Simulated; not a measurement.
# CH₆O₂Si: one molecule under many settings, part 2 of 2

Gaussian basis; the settings change from run to run. The steps go on from the part before.

## Step 8: wPBEh/def2-mTZVPP

Set apart from the defaults: charge +1, multiplicity 2, finite nuclei, the search for lower states set to full.

in.yaml reads:

```yaml
crystal:
  periodic: [false, false, false]
  atoms:
    - {symbol: C, position_ang: [-1.293045, 0.347810, -0.146437]}
    - {symbol: Si, position_ang: [0.517513, 0.180008, 0.206826]}
    - {symbol: O, position_ang: [0.650426, -1.156001, 1.160823]}
    - {symbol: O, position_ang: [1.425043, 0.058513, -1.161614]}
    - {symbol: H, position_ang: [-1.681107, -0.549765, -0.635582]}
    - {symbol: H, position_ang: [-1.853443, 0.489093, 0.780777]}
    - {symbol: H, position_ang: [-1.484434, 1.203829, -0.797368]}
    - {symbol: H, position_ang: [1.088630, 1.369882, 0.884667]}
    - {symbol: H, position_ang: [1.521460, -1.366939, 1.499789]}
    - {symbol: H, position_ang: [1.192056, -0.627628, -1.788880]}
basis:
  gaussian: {orbitals: def2-mTZVPP, nuclear_model: gaussian}
total_charge: 1
magnetization: {spin_polarized: true, initial_magnetization: 1}
hamiltonian: {xc: {name: wPBEh}}
scf: {lower_state_search: full}
output: {forces: true}
```

The run is started by

```console
$ dft run in.yaml --threads 2 --pin off --events-out ev --progress --plain --max-ram 32768MiB --backend cpu
```

Log:

```text
Functional definition: wPBEh
  name "wPBEh"
  cite "Heyd, Scuseria & Ernzerhof, J. Chem. Phys. 118, 8207 (2003) doi:10.1063/1.1564060"
  cite "Krukau, Vydrov, Izmaylov & Scuseria, J. Chem. Phys. 125, 224106 (2006) doi:10.1063/1.2404663"
  cite "Heyd & Scuseria, J. Chem. Phys. 120, 7274 (2004) doi:10.1063/1.1668634"
  cite "Ernzerhof & Perdew, J. Chem. Phys. 109, 3313 (1998) doi:10.1063/1.476928"
  cite "Perdew, Burke & Ernzerhof, Phys. Rev. Lett. 77, 3865 (1996) doi:10.1103/PhysRevLett.77.3865"
  parent pbe
  parameter a = 0.25
  parameter omega = 0.11/bohr
  exchange = wpbe_x - a*pbe_x_sr(omega) + a*exact_x_sr(omega)
  correlation = pbe_c
1092 factors; their error is unknown
103 factors; integrals over basis functions are off by at most 4.2e-7 eV
mean field evaluation 1: about -13070.4290 eV, gradient 7.9e1 eV
mean field evaluation 2: about -13017.3553 eV, gradient 1.3e2 eV
mean field evaluation 4: about -13090.8779 eV, gradient 2.0e1 eV
mean field evaluation 8: about -13092.8027 eV, gradient 7.0e-1 eV
mean field evaluation 16: about -13092.8702 eV, gradient 3.4e-3 eV
mean field evaluation 32: about -13092.6739 eV, gradient 8.6e-1 eV
mean field evaluation 64: about -13091.1832 eV, gradient 7.2e0 eV
mean field -13092.87017201 eV, -481.1541041553 hartree, gradient 7.9e-6 eV, S^2 0.757856; 6 other end points of the search recorded, 0 dependent functions left out
the calculation of the forces begins
reference -13092.87020349 eV, -481.1541053122 hartree; 21, 20 occupied and 103, 104 virtual orbitals, 1092 factors
Total energy: -13092.87020349 eV, -481.1541053122 hartree
Atom 0 at    -1.293045     0.347810    -0.146437 Å, force    -2.123476     0.710660    -0.912069 eV/Å
Atom 1 at     0.517513     0.180008     0.206826 Å, force     1.366365    -1.478512     0.117178 eV/Å
Atom 2 at     0.650426    -1.156001     1.160823 Å, force    -0.371692     1.111544    -0.068013 eV/Å
Atom 3 at     1.425043     0.058513    -1.161614 Å, force    -0.988742     0.637665     0.434971 eV/Å
Atom 4 at    -1.681107    -0.549765    -0.635582 Å, force     0.524146    -0.302924    -0.098500 eV/Å
Atom 5 at    -1.853443     0.489093     0.780777 Å, force     0.519215     0.049349     0.505193 eV/Å
Atom 6 at    -1.484434     1.203829    -0.797368 Å, force     0.228154     0.073392    -0.032998 eV/Å
Atom 7 at     1.088630     1.369882     0.884667 Å, force    -0.079483     0.426682     0.450807 eV/Å
Atom 8 at     1.521460    -1.366939     1.499789 Å, force     0.501872    -0.602349     0.041400 eV/Å
Atom 9 at     1.192056    -0.627628    -1.788880 Å, force     0.423642    -0.625507    -0.437970 eV/Å
Dipole moment:    -0.164274     0.059712    -0.052276 e Å
```

Run time: 18 s. Hardware: 2 threads, shared host; peak memory 0.45 GiB.

Largest force 2.418 eV/Å, ⟨S²⟩ 0.758.

## Step 9: CCSD/def2-TZVP

This run has relativity set to scalar, correlated electrons set to all.

in.yaml, as its differences from that of step 8:

```diff
@@ -14,7 +14,4 @@
 basis:
-  gaussian: {orbitals: def2-mTZVPP, nuclear_model: gaussian}
-total_charge: 1
-magnetization: {spin_polarized: true, initial_magnetization: 1}
-hamiltonian: {xc: {name: wPBEh}}
-scf: {lower_state_search: full}
-output: {forces: true}
+  gaussian: {orbitals: def2-TZVP}
+hamiltonian: {xc: {name: HF}, pseudopotentials: {relativity: scalar}}
+correlation: {method: ccsd, electrons: all}
```

The run is started by

```console
$ dft run in.yaml --threads 2 --pin off --events-out ev --progress --plain --max-ram 32768MiB --backend cuda --devices 0, --max-vram 18GiB
```

Log:

```text
Functional definition: HF
  name "HF"
  cite "Fock, Z. Phys. 61, 126 (1930) doi:10.1007/BF01340294"
  parent pbe
  exchange = exact_x
  correlation = 0
1116 factors; integrals over basis functions are off by at most 1.2e-3 eV
mean field evaluation 1: about -13080.7496 eV, gradient 5.1e1 eV
mean field evaluation 2: about -13080.8871 eV, gradient 5.1e1 eV
mean field evaluation 4: about -13085.6475 eV, gradient 3.6e0 eV
mean field evaluation 8: about -13085.6955 eV, gradient 2.0e-1 eV
mean field evaluation 16: about -13084.1134 eV, gradient 3.0e1 eV
mean field -13085.69565775 eV, -480.8904456193 hartree, gradient 2.4e-6 eV, S^2 0.000000; 0 other end points of the search recorded, 0 dependent functions left out
reference -13085.69565775 eV, -480.8904456193 hartree; 21, 21 occupied and 145, 145 virtual orbitals, 1116 factors
second order -25.27194762 eV of doubles, -0.00000000 eV of singles
cycle   1  -25.60444489 eV  change   -3.3e-1 eV  update   9.1e-2
cycle   2  -26.09833319 eV  change   -4.9e-1 eV  update   2.5e-2
cycle   3  -26.19919356 eV  change   -1.0e-1 eV  update   1.2e-2
cycle   4  -26.18797409 eV  change    1.1e-2 eV  update   2.6e-3
cycle   5  -26.18775680 eV  change    2.2e-4 eV  update   1.2e-3
cycle   6  -26.18813516 eV  change   -3.8e-4 eV  update   3.1e-4
cycle   7  -26.18799430 eV  change    1.4e-4 eV  update   1.3e-4
cycle   8  -26.18796334 eV  change    3.1e-5 eV  update   3.4e-5
Total energy: -13111.88362109 eV, -481.8528355212 hartree
Relativity: scalar
```

It took 5.5 s on 1 × H100 (card shared with other runs) with 2 threads, shared host; peak host memory 0.79 GiB.

T1 0.009.

## Step 10: RPBE/cc-pVDZ

Options: D3(BJ) with three-body dispersion, the search for lower states set to full.

in.yaml, as its differences from that of step 9:

```diff
@@ -14,4 +14,5 @@
 basis:
-  gaussian: {orbitals: def2-TZVP}
-hamiltonian: {xc: {name: HF}, pseudopotentials: {relativity: scalar}}
-correlation: {method: ccsd, electrons: all}
+  gaussian: {orbitals: cc-pVDZ}
+hamiltonian: {xc: {name: RPBE}, dispersion: d3bjatm}
+scf: {lower_state_search: full}
+output: {forces: true}
```

The run is started by

```console
$ dft run in.yaml --threads 2 --pin off --events-out ev --progress --plain --max-ram 32768MiB --backend cpu
```

Log:

```text
Functional definition: RPBE
  name "RPBE"
  cite "Hammer, Hansen & Nørskov, Phys. Rev. B 59, 7413 (1999) doi:10.1103/PhysRevB.59.7413"
  cite "Perdew, Burke & Ernzerhof, Phys. Rev. Lett. 77, 3865 (1996) doi:10.1103/PhysRevLett.77.3865"
  parameter kappa = 0.804
  parameter beta = 0.06672455060314922
  exchange = rpbe_x(kappa = kappa, mu = beta*pi^2/3)
  correlation = pbe_c(beta = beta)
1036 factors; their error is unknown
mean field evaluation 1: about -13094.2477 eV, gradient 8.4e1 eV
mean field evaluation 2: about -13066.4527 eV, gradient 1.4e2 eV
mean field evaluation 4: about -13107.7189 eV, gradient 8.1e0 eV
mean field evaluation 8: about -13107.8716 eV, gradient 2.2e-1 eV
mean field evaluation 16: about -13107.8335 eV, gradient 5.8e-5 eV
mean field -13107.83345313 eV, -481.7039945940 hartree, gradient 5.8e-5 eV, S^2 0.000000; 0 other end points of the search recorded, 0 dependent functions left out
the calculation of the forces begins
reference -13107.83348646 eV, -481.7039958188 hartree; 21, 21 occupied and 69, 69 virtual orbitals, 1036 factors
Total energy: -13108.82103447 eV, -481.7402875386 hartree
Atom 0 at    -1.293045     0.347810    -0.146437 Å, force     0.004075    -0.008830     0.036160 eV/Å
Atom 1 at     0.517513     0.180008     0.206826 Å, force    -0.729498     1.052129     0.348146 eV/Å
Atom 2 at     0.650426    -1.156001     1.160823 Å, force    -0.710581    -1.387158     0.814390 eV/Å
Atom 3 at     1.425043     0.058513    -1.161614 Å, force     1.313767     0.551609    -1.035291 eV/Å
Atom 4 at    -1.681107    -0.549765    -0.635582 Å, force    -0.158953    -0.442555    -0.238189 eV/Å
Atom 5 at    -1.853443     0.489093     0.780777 Å, force    -0.264183     0.072428     0.459528 eV/Å
Atom 6 at    -1.484434     1.203829    -0.797368 Å, force    -0.062279     0.417468    -0.311250 eV/Å
Atom 7 at     1.088630     1.369882     0.884667 Å, force     0.162477     0.387013     0.133684 eV/Å
Atom 8 at     1.521460    -1.366939     1.499789 Å, force     0.724523    -0.080522     0.227691 eV/Å
Atom 9 at     1.192056    -0.627628    -1.788880 Å, force    -0.279350    -0.561582    -0.434869 eV/Å
Dipole moment:    -0.015761    -0.196016    -0.096880 e Å
```

Wall time 3.3 s (2 threads, shared host).

Largest force 1.761 eV/Å, dipole 1.05 D.

## Step 11: All runs side by side

| level | charge | multiplicity | geometry | functions | energy (eV) | time |
| --- | --- | --- | --- | --- | --- | --- |
| BLYP/pcseg-2 | -1 | 2 | relaxed | 208 | -13110.025 | 4.7 s |
| PBE/aug-cc-pVDZ | -1 | 2 | relaxed, point charge | 150 | -13101.872 | 15 s |
| wB97M-V/6-31G | 0 | 1 | shaken | 52 | -13093.123 | 6 s |
| wPBEh/def2-mTZVP | 0 | 1 | relaxed | 107 | -13103.183 | 5 s |
| PBE/def2-TZVPD | -1 | 2 | shaken, point charge | 214 | -13099.667 | 13 s |
| wB97M-V/cc-pVDZ | 0 | 1 | relaxed | 90 | -13106.533 | 11 s |
| wPBEh/def2-mTZVPP | 1 | 2 | relaxed | 124 | -13092.870 | 18 s |
| CCSD/def2-TZVP | 0 | 1 | relaxed | 166 | -13111.884 | 5.5 s |
| RPBE/cc-pVDZ | 0 | 1 | relaxed | 90 | -13108.821 | 3.3 s |

## Step 12: Outcome

What follows sums up all 2 parts.

| quantity | value |
| --- | --- |
| runs | 9 |
| quickest | RPBE/cc-pVDZ, 3.3 s |
| slowest | wPBEh/def2-mTZVPP, 18 s |
| spread of total energies, same state and geometry | 8.7 eV |
| dipole, same state and geometry | 0.87 to 1.05 D |

wPBEh/def2-mTZVPP took 5 times as long as RPBE/cc-pVDZ. The jobs differ in tasks and options as well as level. Total energies at one charge and spin differ by 9 eV between levels, so only differences within one level mean anything. Some of these runs are scalar-relativistic and others not, which shifts the totals of all-electron atoms past neon by eV; core potentials, where a basis has them, take the core out of the total altogether. At the PBE0-D4/def2-TZVP geometry and in the same state, runs without warnings or point charges leave forces up to 1.76 eV/Å (RPBE/cc-pVDZ). At that geometry and state the dipole changes by 21 % between the lowest and highest value.

Hardware used for the timed runs behind this: 2 threads (processor not recorded), plus one NVIDIA H100 GPU for one of the runs. Some GPUs were shared, and the program was a development build.
